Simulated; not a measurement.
# WF5: one candidate structure

Aim: relax WF5 from this start, structure listed in a database for this formula (Cmcm, No. 63), and see where it ends.

Program: an electronic-structure code. Level of theory: DFT r2SCAN, scalar-relativistic, plane waves, PAW. These are calculated values, not measurements.

1 further run of the same task is left out (set aside as unsound or not needed).

## 1. The structure to begin with

The structure is orthorhombic, space group Cmcm (No. 63). Conventional cell: a = 3.600 Å, b = 11.039 Å, c = 8.556 Å, α = 90.00°, β = 90.00°, γ = 90.00°. W (site symmetry 2/m) is surrounded by 8 F at 1.91 to 2.15 Å. F (site symmetry m2m) is surrounded by 2 W at 2.15 Å. F (site symmetry m) is surrounded by 2 W at 2.12 Å. F (site symmetry m) is surrounded by 1 W at 1.91 Å.

Coordinates:

```cif
data_structure
_symmetry_space_group_name_H-M 'P 1'
_symmetry_Int_Tables_number 1
_cell_length_a 5.8058
_cell_length_b 5.8058
_cell_length_c 8.5564
_cell_angle_alpha 90.000
_cell_angle_beta 90.000
_cell_angle_gamma 143.873
_cell_volume 170.04
loop_
_atom_site_label
_atom_site_type_symbol
_atom_site_fract_x
_atom_site_fract_y
_atom_site_fract_z
_atom_site_occupancy
W1 W 0.50000 0.50000 0.00000 1
W2 W 0.50000 0.50000 0.50000 1
F1 F 0.52163 0.47837 0.75000 1
F2 F 0.47837 0.52163 0.25000 1
F3 F 0.92374 0.07626 0.08485 1
F4 F 0.07626 0.92374 0.91515 1
F5 F 0.65945 0.34055 0.41425 1
F6 F 0.34055 0.65945 0.58575 1
F7 F 0.34055 0.65945 0.91425 1
F8 F 0.65945 0.34055 0.08575 1
F9 F 0.92374 0.07626 0.41515 1
F10 F 0.07626 0.92374 0.58485 1
```

## 2. Probe: one point at the start

File input.yaml:

```yaml
crystal:
  lattice:
    - [1.800211, -5.519685, 0.0]
    - [1.800211, 5.519685, 0.0]
    - [0.0, 0.0, 8.556372]
  atoms:
    - { symbol: W, position: [0.5, 0.5, 0.0] }
    - { symbol: W, position: [0.5, 0.5, 0.5] }
    - { symbol: F, position: [0.521625, 0.478375, 0.75] }
    - { symbol: F, position: [0.478375, 0.521625, 0.25] }
    - { symbol: F, position: [0.923737, 0.076263, 0.084853] }
    - { symbol: F, position: [0.076263, 0.923737, 0.915147] }
    - { symbol: F, position: [0.659446, 0.340554, 0.414251] }
    - { symbol: F, position: [0.340554, 0.659446, 0.585749] }
    - { symbol: F, position: [0.340554, 0.659446, 0.914251] }
    - { symbol: F, position: [0.659446, 0.340554, 0.085749] }
    - { symbol: F, position: [0.923737, 0.076263, 0.415147] }
    - { symbol: F, position: [0.076263, 0.923737, 0.584853] }
basis:
  ecutwfc: 500
kpoints:
  mp_grid: { grid: [6, 6, 2] }
hamiltonian:
  xc: r2scan
scf:
  occupations: { method: gaussian, width: 0.1 }
  lower_state_search: "off"
output:
  forces: true
  stress: true
  eigenvalues: true
```

On the command line:

```bash
> dft run input.yaml --threads 1 --pin off --max-ram 3072MiB --backend cpu --events-out ev --progress --plain --runs-dir out
```

Output, cut to the lines that bear on the results:

```text
Warning: RAYON_NUM_THREADS=1 ignored (pool sized by the plan → 1); use --threads N
[...]
Pseudopotentials: kind: paw
Pseudopotential: W, paw, valence charge 14, recommended cutoff 500 eV (meta_gga), W.paw
Pseudopotential: F, paw, valence charge 7, recommended cutoff 500 eV (meta_gga), F.paw
Functional definition: r2SCAN
[...]
Crystal: 12 atoms, lattice volume = 170.042 Å³
Basis set: ecut = 500 eV, 4321 PW (Γ), exchange–correlation on 180×180×256 points (64 copies of the dense FFT grid, shifted against one another)
Bands: 61, of which v1, the nominal top of the filled ones, is band 49 counted from 1 (48 counted from 0)
Symmetry: 8 space group operations
Space group: Cmcm (ITA 63), of the structure as read, at distance tolerance 5.5e-5 Å
k-points: 26 of 72
[...]
SCF iter   1: F=-28891.502171 eV  HF=-28891.702681 eV  |F-HF|=2.01e-1  |Δ(HF+E_count)|=         —  Δρ=1.58e-2  dr2=4.69e-1  dr2_τ=4.93e-1  ethr=1.77e-3  ⟨swp⟩=5.8  Hψ=6151  notcnv=0  defer=22
[...]
SCF iter   8: F=-28891.785470 eV  HF=-28891.785470 eV  |F-HF|=6.01e-9  |Δ(HF+E_count)|=   1.09e-6  Δρ=9.23e-6  dr2=9.08e-8  dr2_τ=1.13e-8  ethr=1.02e-10  ⟨swp⟩=10.1  Hψ=8486  notcnv=0
[...]
SCF converged after 8 iterations
Free energy (F): -28891.785470 eV
[...]
E sigma→0 (E₀):  -28891.755125 eV
Entropy (-TS):   -0.060690 eV (-5.057 meV/atom)
Fermi energy:    4.518441 eV
[...]
--- Forces (eV/Å), atoms counted from 1 ---
  atom   1  W      0.00000000     0.00000000     0.00000000
  atom   2  W      0.00000000     0.00000000     0.00000000
  atom   3  F      0.00000000    -0.04090888     0.00000000
  atom   4  F      0.00000000     0.04090888     0.00000000
  atom   5  F      0.00000000    -0.61413236    -0.56570416
  atom   6  F      0.00000000     0.61413236     0.56570416
  atom   7  F      0.00000000     1.35187440     0.66660453
  atom   8  F      0.00000000    -1.35187440    -0.66660453
[...]
--- Stress (GPa, compression-positive) ---
       -8.870393       0.000000       0.000000
        0.000000     -10.746995       0.000000
        0.000000       0.000000      -9.684004
  P = ⅓ Tr σ = -9.7671 GPa (-97.671 kbar)
--- Band table (eV; the first three rows and the last of 26) ---
[...]
```

It took 40 s on 1 thread of Arm Neoverse V2, shared host; peak memory 1.1 GiB.

Read-out: pressure -9.8 GPa, largest force 1.51 eV/Å, gap on this mesh none (metal). Stress or forces are large, so a loose relaxation on a coarse mesh comes first.

## 3. Rough relaxation on the coarse mesh

Changes to input.yaml since step 2:

```diff
@@ -6,4 +6,4 @@
   atoms:
-    - { symbol: W, position: [0.5, 0.5, 0.0] }
-    - { symbol: W, position: [0.5, 0.5, 0.5] }
+    - { symbol: W, position: [0.5, 0.5, 0.0], spin: 0.51 }
+    - { symbol: W, position: [0.5, 0.5, 0.5], spin: 0.51 }
     - { symbol: F, position: [0.521625, 0.478375, 0.75] }
@@ -31 +31,9 @@
   eigenvalues: true
+  populations: true
+magnetization:
+  spin_polarized: true
+relax:
+  adjacent_minimum: "off"
+  f_tol: 0.04
+  max_steps: 70
+  cell: { stress_tol: 0.4 }
```

On the command line:

```bash
> dft run input.yaml --threads 1 --pin off --max-ram 3072MiB --backend cpu --events-out ev --progress --plain --runs-dir out
```

Output:

```text
Warning: RAYON_NUM_THREADS=1 ignored (pool sized by the plan → 1); use --threads N
Engine: dft, aarch64-unknown-linux-gnu
Pseudopotentials: kind: paw
Pseudopotential: W, paw, valence charge 14, recommended cutoff 500 eV (meta_gga), W.paw
Pseudopotential: F, paw, valence charge 7, recommended cutoff 500 eV (meta_gga), F.paw
Functional definition: r2SCAN
  parameter k0 = 0.174
  parameter k1 = 0.065
  parameter a1 = 4.9479
  exchange = r2scan_x(k0 = k0, k1 = k1, a1 = a1)
  correlation = r2scan_c
Crystal: 12 atoms, lattice volume = 170.042 Å³
Basis set: ecut = 500 eV, 4321 PW (Γ), exchange–correlation on 180×180×256 points (64 copies of the dense FFT grid, shifted against one another)
Bands: 62, of which v1, the nominal top of the filled ones, is band 49 counted from 1 (48 counted from 0)
Symmetry: 8 space group operations
Space group: Cmcm (ITA 63), of the structure as read, at distance tolerance 5.5e-5 Å
Magnetic group: BNS 63.457 (UNI 555), of the structure as read, at distance tolerance 5.5e-5 Å
k-points: 26 of 72
Non-local potential: W, projectors of the file, l = 0: 3, l = 1: 2, l = 2: 2, l = 3: 1
Non-local potential: F, projectors of the file, l = 0: 2, l = 1: 2, l = 2: 1
PAW form: soft (Blöchl's): semilocal exchange-correlation on the pseudo side does not see the compensation charge
PAW frozen core: W, regenerated for the run's functional (the file was generated under x = pbe(κ = 0.804, μ = 0.2195149727645171), c = pbe(β = 0.06672455060314922))
PAW frozen core: F, regenerated for the run's functional (the file was generated under x = pbe(κ = 0.804, μ = 0.2195149727645171), c = pbe(β = 0.06672455060314922))
PAW one-centre angular grid: W, 590 points (default); XC on 160 Gauss nodes
PAW one-centre angular grid: F, 302 points (default); XC on 160 Gauss nodes
Initial density: superposition of atomic densities (chi_scale 0.1, normalization cell, long waves kept (reshape's long-wave potential 0.13 eV rms))
Starting moments: Σ|m| = 1.02 μB on 2 of 12 sites
Initial wavefunctions: pseudopotential atomic-orbital guess
Functional: x = r2scan, c = r2scan; τ floored in thin density (d = 2e-4 eV/Å³)
SCF iter   1: F=-28889.648798 eV  HF=-28891.952556 eV  |F-HF|=2.30e0  |Δ(HF+E_count)|=         —  Δρ=3.12e-2 (↑3.10e-2 ↓3.12e-2)  dr2=5.09e0  dr2_τ=2.13e-1  dr2_m=1.63e-1  M=1.683 μB ∫|m|=1.701 μB  β_m=1.00  ethr=3.10e-3  ⟨swp⟩=5.9  Hψ=12121  notcnv=0  defer=33
preconditioner: auto → none  [metal: Δε(μ)=0.016 eV  Ē_g=15.338 eV  σ=0.100 eV  W_gap=0.09  n_scr=50 (ndim 8)  ℏωp=25.8 eV  f_vac=0.228  D(μ)=10.24/eV (n_scr^D=96)  sad-step TF]
SCF iter   2: F=-28891.676039 eV  HF=-28892.075579 eV  |F-HF|=4.00e-1  |Δ(HF+E_count)|=   1.23e-1  Δρ=2.12e-2 (↑2.12e-2 ↓2.08e-2)  dr2=1.85e0  dr2_τ=5.10e-2  dr2_m=4.90e-2  M=2.000 μB ∫|m|=2.039 μB  β_m=1.00  ethr=3.10e-3  ⟨swp⟩=2.5  Hψ=5659  notcnv=0  defer=180  κ⁻¹=1.0e0(r=1)
SCF iter   3: F=-28892.338576 eV  HF=-28892.238368 eV  |F-HF|=1.00e-1  |Δ(HF+E_count)|=   1.63e-1  Δρ=1.34e-2 (↑1.34e-2 ↓1.06e-2)  dr2=2.84e-1  dr2_τ=2.56e-2  dr2_m=2.17e-2  M=2.000 μB ∫|m|=2.085 μB  β_m=1.00  ethr=1.89e-3  ⟨swp⟩=2.5  Hψ=5209  notcnv=0  defer=183  κ⁻¹=2.2e-2(r=2)
SCF iter   4: F=-28892.361387 eV  HF=-28892.350012 eV  |F-HF|=1.14e-2  |Δ(HF+E_count)|=   1.12e-1  Δρ=6.11e-3 (↑6.11e-3 ↓3.35e-3)  dr2=6.88e-2  dr2_τ=1.95e-3  dr2_m=8.37e-3  M=2.000 μB ∫|m|=2.108 μB  β_m=1.00  ethr=2.90e-4  ⟨swp⟩=2.5  Hψ=6709  notcnv=0  defer=289  κ⁻¹=1.1e-2(r=3)
SCF iter   5: F=-28892.387177 eV  HF=-28892.371752 eV  |F-HF|=1.54e-2  |Δ(HF+E_count)|=   2.17e-2  Δρ=3.56e-3 (↑3.56e-3 ↓1.25e-3)  dr2=1.40e-2  dr2_τ=4.42e-4  dr2_m=2.65e-3  M=2.000 μB ∫|m|=2.118 μB  β_m=1.20  ethr=7.02e-5  ⟨swp⟩=2.4  Hψ=5596  notcnv=0  defer=289
Mixer restart at iter 5: flushing history
spin-set hold released at iteration 5 (site moments contracting): the magnetisation degrees of freedom join the quasi-Newton model from the next iteration; the mixer history was flushed
SCF iter   6: F=-28892.389341 eV  HF=-28892.380495 eV  |F-HF|=8.85e-3  |Δ(HF+E_count)|=   8.74e-3  Δρ=2.65e-3 (↑2.65e-3 ↓1.65e-3)  dr2=1.17e-2  dr2_τ=2.13e-4  dr2_m=4.78e-4  M=2.000 μB ∫|m|=2.124 μB  β_m=1.20  ethr=1.43e-5  ⟨swp⟩=2.2  Hψ=5160  notcnv=0  defer=289  κ⁻¹=1.0e0(r=1)
SCF iter   7: F=-28892.390155 eV  HF=-28892.386011 eV  |F-HF|=4.14e-3  |Δ(HF+E_count)|=   5.52e-3  Δρ=1.43e-3 (↑1.13e-3 ↓1.43e-3)  dr2=3.81e-3  dr2_τ=8.72e-5  dr2_m=4.78e-5  M=2.000 μB ∫|m|=2.123 μB  β_m=1.20  ethr=1.19e-5  ⟨swp⟩=2.2  Hψ=4531  notcnv=0  defer=289  κ⁻¹=4.1e-1(r=2)
SCF iter   8: F=-28892.390791 eV  HF=-28892.390301 eV  |F-HF|=4.90e-4  |Δ(HF+E_count)|=   4.29e-3  Δρ=4.32e-4 (↑3.15e-4 ↓4.32e-4)  dr2=2.41e-4  dr2_τ=2.84e-5  dr2_m=7.97e-5  M=2.000 μB ∫|m|=2.122 μB  β_m=1.20  ethr=3.88e-6  ⟨swp⟩=2.1  Hψ=5160  notcnv=0  defer=289  κ⁻¹=1.2e-1(r=3)
SCF iter   9: F=-28892.390913 eV  HF=-28892.390671 eV  |F-HF|=2.42e-4  |Δ(HF+E_count)|=   3.70e-4  Δρ=2.04e-4 (↑1.98e-4 ↓2.04e-4)  dr2=8.51e-5  dr2_τ=3.60e-6  dr2_m=9.61e-7  M=2.000 μB ∫|m|=2.123 μB  β_m=1.20  ethr=2.46e-7  ⟨swp⟩=2.2  Hψ=5734  notcnv=0  defer=289  κ⁻¹=1.8e-2(r=4)
SCF iter  10: F=-28892.390772 eV  HF=-28892.390721 eV  |F-HF|=5.14e-5  |Δ(HF+E_count)|=   5.05e-5  Δρ=1.01e-4 (↑9.74e-5 ↓1.01e-4)  dr2=2.16e-5  dr2_τ=8.75e-7  dr2_m=1.61e-7  M=2.000 μB ∫|m|=2.124 μB  β_m=1.20  ethr=8.69e-8  ⟨swp⟩=2.5  Hψ=5638  notcnv=0  defer=289  κ⁻¹=3.1e-3(r=5)
SCF iter  11: F=-28892.390780 eV  HF=-28892.390777 eV  |F-HF|=3.85e-6  |Δ(HF+E_count)|=   5.54e-5  Δρ=3.50e-5 (↑3.50e-5 ↓2.76e-5)  dr2=2.02e-6  dr2_τ=8.53e-8  dr2_m=2.28e-7  M=2.000 μB ∫|m|=2.124 μB  β_m=1.20  ethr=2.20e-8  ⟨swp⟩=2.1  Hψ=4993  notcnv=0  defer=289  κ⁻¹=3.4e-4(r=6)
SCF iter  12: F=-28892.390781 eV  HF=-28892.390781 eV  |F-HF|=6.38e-7  |Δ(HF+E_count)|=   4.24e-6  Δρ=1.52e-5 (↑1.52e-5 ↓1.34e-5)  dr2=5.43e-7  dr2_τ=1.24e-8  dr2_m=1.23e-8  M=2.000 μB ∫|m|=2.125 μB  β_m=1.20  ethr=2.06e-9  ⟨swp⟩=2.0  Hψ=5420  notcnv=0  defer=289  κ⁻¹=4.9e-5(r=7)
iter 13 did not close the SCF: its close was put off for a magnetic moment that had not settled (scf_convergence_deferred on its scf_iter line)
SCF iter  13: F=-28892.390782 eV  HF=-28892.390781 eV  |F-HF|=1.60e-7  |Δ(HF+E_count)|=   6.47e-7  Δρ=5.63e-6 (↑5.47e-6 ↓5.63e-6)  dr2=6.01e-8  dr2_τ=2.18e-9  dr2_m=6.11e-9  M=2.000 μB ∫|m|=2.125 μB  β_m=1.20  ethr=1.02e-10  ⟨swp⟩=9.8  Hψ=15041  notcnv=0  κ⁻¹=9.3e-6(r=8)
SCF iter  14: F=-28892.390782 eV  HF=-28892.390782 eV  |F-HF|=3.74e-8  |Δ(HF+E_count)|=   1.51e-7  Δρ=1.91e-6 (↑1.91e-6 ↓1.54e-6)  dr2=5.40e-9  dr2_τ=2.32e-10  dr2_m=4.79e-10  M=2.000 μB ∫|m|=2.125 μB  ethr=6.13e-11  ⟨swp⟩=2.0  Hψ=10277  notcnv=0
SCF 1 converged in 14 iterations: F = -28892.390782 eV  dr2 = 5.40e-9
relax step   1: F+E_penalty+E_count = -28892.39078160 eV  Δ(F+E_penalty+E_count) = +0.000e0 eV  max|allowed force component| = 1.353e0 eV/Å  Δτ_max = 0.0000 Å  P = -9.223 GPa  Ω = 170.042 Å³  (14 SCF iters, dr2 threshold 1.00e-7 eV, accepted)
[... 20 lines left out ...]
relax step   2: F+E_penalty+E_count = -28892.74156330 eV  Δ(F+E_penalty+E_count) = -3.508e-1 eV  max|allowed force component| = 9.407e-2 eV/Å  Δτ_max = 0.0493 Å  P = +0.036 GPa  Ω = 162.831 Å³  energy of the carried Pulay correction = +6.964e-3 eV  (10 SCF iters, dr2 threshold 1.20e-6 eV, accepted)
[... 14 lines left out ...]
relax step   3: F+E_penalty+E_count = -28892.74355806 eV  Δ(F+E_penalty+E_count) = -1.995e-3 eV  max|allowed force component| = 3.373e-2 eV/Å  Δτ_max = 0.0063 Å  P = -0.017 GPa  Ω = 162.684 Å³  energy of the carried Pulay correction = +7.111e-3 eV  (8 SCF iters, dr2 threshold 5.53e-7 eV, accepted)
[... 10 lines left out ...]
relax step   4: F+E_penalty+E_count = -28892.73516186 eV  Δ(F+E_penalty+E_count) = +8.396e-3 eV  max|allowed force component| = 3.401e-2 eV/Å  Δτ_max = 0.0000 Å  P = +0.023 GPa  Ω = 162.684 Å³  stress off target by 2.67e-1 GPa  SCF on the basis re-selected at this cell (its energy is not comparable with the rows above)  (6 SCF iters)
basis re-selected at this cell: Δ(F+E_penalty+E_count) = +8.396e-3 eV, ΔP = +0.040 GPa vs the last step (what re-selecting the basis moved, of the pressure what is left beyond the Pulay correction that the steps carried, after the strain that the cell walked since its last selection, with what the two solves' SCF thresholds leave and, on support functions, any second-order correction that the steps lacked; it is no measure of the basis error at this ecutwfc). This SCF's stress stands 2.67e-1 GPa from its target on what of the cell is left free (relax.cell.stress_tol is 4.00e-1 GPa) and its largest allowed force component is 3.40e-2 eV/Å (relax.f_tol is 4.00e-2 eV/Å): within both
SCF converged after 6 iterations
Stability not checked: this state was not tested for a lower state beside it, because the mixer in use, unlike msr1, does not test its closes by its own steps (another_mixer; see scf.mixing.algorithm and scf.lower_state_search)
Magnetization: 2.0000 μB (50.0000 up, 48.0000 down)
Absolute magnetization: 2.1070 μB (∫|ρ↑−ρ↓|, with the PAW one-centre terms)
Spin contamination: 0.0080 ħ² per cell (⟨S²⟩ above its minimum at these occupations)
Per-site moments (μB) at R_I (Å): [(0.4310164843963833, 0.768885171350664), (0.431016484396383, 0.768885171350664), (0.015406566397849906, 0.8675186821878632), (0.015406566397849892, 0.8675186821878632), (0.004514744978966339, 0.8535821833678194), (0.004514744978966358, 0.8535821833678194), (0.04112635911084921, 0.7688851713506643), (0.0411263591108492, 0.768885171350664), (0.04112635911084915, 0.768885171350664), (0.041126359110849026, 0.7688851713506643), (0.004514744978966348, 0.8535821833678194), (0.004514744978966336, 0.8535821833678194)]
Free energy (F): -28892.735162 eV
Harris-Foulkes:  -28892.735162 eV  (|F-HF|=1.89e-9)
Internal energy: -28892.719795 eV  (E = F + TS)
E sigma→0 (E₀):  -28892.727479 eV
Entropy (-TS):   -0.015366 eV (-1.281 meV/atom)
Fermi energy:    4.846653 eV
--- Per-component energies (eV) ---
  E_band       = -1227.373430
  E_kinetic    = 2968.092057
  E_local      = -10631.564495  (includes V_loc(G=0)·N_el)
  E_nonlocal   = 725.457538
  E_hartree    = 4111.591943
  E_xc         = -1282.472591
  E_vxc        = -1667.965664  (∫ρ·V_xc dr)
  E_paw        = -19212.586653  (= ΣΔE_a)
  E_vpaw       = -954.766019  (= ΣTr[D̂ρ^β])
  E_aug_tail   = 0.010483  (compensation charges beyond the density's cutoff)
  E_vtau       = 110.179192  (kinetic-family band-sum trace: ∫τ·v_τ [+ j·A + Jᵃ·Aᵃ] dr)
  E_ewald      = -5569.758264
  E_core_change = -1.489813  (= ΣΔE_core)
  E_smearing   = -0.015366  (= −TS)
  E_closure    = -0.000000  (closes the sum)
  Σ components = -28892.735162   (vs F -28892.735162, Δ=0.00e0)
--- Forces (eV/Å), atoms counted from 1 ---
  atom   1  W      0.00000000     0.00000000     0.00000000
  atom   2  W      0.00000000     0.00000000     0.00000000
  atom   3  F      0.00000000    -0.01900911    -0.00000000
  atom   4  F      0.00000000     0.01900911     0.00000000
  atom   5  F      0.00000000     0.03401456     0.02519181
  atom   6  F      0.00000000    -0.03401456    -0.02519181
  atom   7  F     -0.00000000    -0.02242276     0.00270033
  atom   8  F     -0.00000000     0.02242276    -0.00270033
  atom   9  F     -0.00000000     0.02242276     0.00270033
  atom  10  F     -0.00000000    -0.02242276    -0.00270033
  atom  11  F      0.00000000     0.03401456    -0.02519181
  atom  12  F      0.00000000    -0.03401456     0.02519181
  max |Σ_I F_I| component: 6.94e-18 eV/Å
--- Stress (GPa, compression-positive) ---
       -0.104428       0.000000      -0.000000
        0.000000       0.267211       0.000000
       -0.000000       0.000000      -0.092727
  P = ⅓ Tr σ = 0.0234 GPa (0.234 kbar)
--- Band table (eV; the first three rows and the last of 52) ---
  k-point 0 ↑: bands = ["-74.4282", "-74.4281", "-38.1129", "-38.0883", "-38.0468", "-38.0460", "-37.8373", "-37.8239", "-22.3155", "-22.0170", "-21.1768", "-20.7805", "-20.7605", "-20.5030", "-20.4815", "-20.3069", "-19.6521", "-19.6204", "-4.5936", "-4.5396", "-4.1423", "-4.0892", "-3.5269", "-2.8758", "-2.6982", "-2.6153", "-2.3721", "-2.1684", "-2.0806", "-1.6575", "-1.3489", "-1.2605", "-0.9265", "-0.7701", "-0.6281", "-0.6095", "-0.4353", "0.1719", "0.1795", "0.2306", "0.2623", "0.3958", "0.4579", "0.4853", "0.6928", "0.7089", "0.7481", "0.8767", "4.6445", "4.6463", "4.7883", "5.1259", "6.3610", "8.2625", "8.9918", "8.9991", "9.2397", "10.6323", "10.8744", "12.9611", "13.4664", "15.1536"]
[... 3 lines left out ...]
--- Relaxed structure (3 steps of the walk, 3 accepted, 1 SCFs on fresh bases) ---
  F+E_penalty+E_count = -28892.73516186 eV   max|allowed force component| = 3.401e-2 eV/Å   (the final SCF, on the basis selected at the relaxed cell)
  cell:  # Å, volume = 162.6842 Å³
    - [1.7610560546422735, -5.525488139132476, 0.0]
    - [1.7610560546422735, 5.525488139132476, 0.0]
    - [0.0, 0.0, 8.359329109954064]
  atoms:
    - { symbol: W, position: [0.5, 0.5, -1.2671283722651428e-20] }
    - { symbol: W, position: [0.5, 0.5, 0.5] }
    - { symbol: F, position: [0.5213233472396367, 0.47867665276036325, 0.75] }
    - { symbol: F, position: [0.47867665276036325, 0.5213233472396367, 0.25] }
    - { symbol: F, position: [0.9253474415864291, 0.07465255841357116, 0.08459276548501769] }
    - { symbol: F, position: [0.07465255841357116, 0.9253474415864291, 0.9154072345149824] }
    - { symbol: F, position: [0.6554345184671024, 0.34456548153289757, 0.413416472219006] }
    - { symbol: F, position: [0.34456548153289757, 0.6554345184671024, 0.5865835277809939] }
    - { symbol: F, position: [0.34456548153289757, 0.6554345184671024, 0.9134164722190061] }
    - { symbol: F, position: [0.6554345184671024, 0.34456548153289757, 0.08658352778099394] }
    - { symbol: F, position: [0.9253474415864291, 0.07465255841357116, 0.4154072345149823] }
    - { symbol: F, position: [0.07465255841357116, 0.9253474415864291, 0.5845927654850176] }
--- Löwdin populations: 12 sites ---
  site symbol       q [e]    m [muB]
     0      W     11.8146     0.8659
     1      W     11.8146     0.8659
     2      F      7.4454     0.0152
     3      F      7.4454     0.0152
     4      F      7.3978     0.0032
     5      F      7.3978     0.0032
     6      F      7.3708     0.0430
     7      F      7.3708     0.0430
     8      F      7.3708     0.0430
     9      F      7.3708     0.0430
    10      F      7.3978     0.0032
    11      F      7.3978     0.0032
  spilling = 0.004138 (of n_electrons = 98.000000)
```

Run time: 6 min. Hardware: 1 thread of Arm Neoverse V2, shared host; peak memory 1.3 GiB.

Step by step:

```
step  energy from step 1 (eV/cell)  largest force component (eV/Å)  pressure (GPa)  volume (Å³)
   1                        0.0000                          1.3525           -9.22       170.04
   2                       -0.3508                          0.0941            0.04       162.83
   3                       -0.3528                          0.0337           -0.02       162.68
   4                       -0.3444                          0.0340            0.02       162.68
```

Step 1 is the start. Step 4 repeats the geometry before it on a plane-wave basis chosen anew for that cell, so its energy need not be comparable with the rows above.

Lengths and angles in the start's conventional setting:

|  | before | after | change |
| --- | --- | --- | --- |
| a (Å) | 3.600 | 3.522 | -2.2 % |
| b (Å) | 11.039 | 11.051 | +0.1 % |
| c (Å) | 8.556 | 8.359 | -2.3 % |
| volume (Å³/atom) | 14.17 | 13.56 | -4.3 % |
| shortest distance (Å) | 1.907 | 1.864 | -2.3 % |
| space group (0.01 Å) | Cmcm | Cmcm | same |

The run keeps the 8 symmetry operations of the start, so it could not have lowered the symmetry.

Per atom:

```csv
atom,moment in the atom's sphere (μB),Löwdin electrons
W1,0.43,11.81
W2,0.43,11.81
F3,0.02,7.45
F4,0.02,7.45
F5,0.00,7.40
F6,0.00,7.40
F7,0.04,7.37
F8,0.04,7.37
F9,0.04,7.37
F10,0.04,7.37
F11,0.00,7.40
F12,0.00,7.40
```

The Löwdin counts miss 0.41 of the 98 electrons, which the atomic orbitals do not span, so they are no charges.

(Part 1 of 2 ends here.)
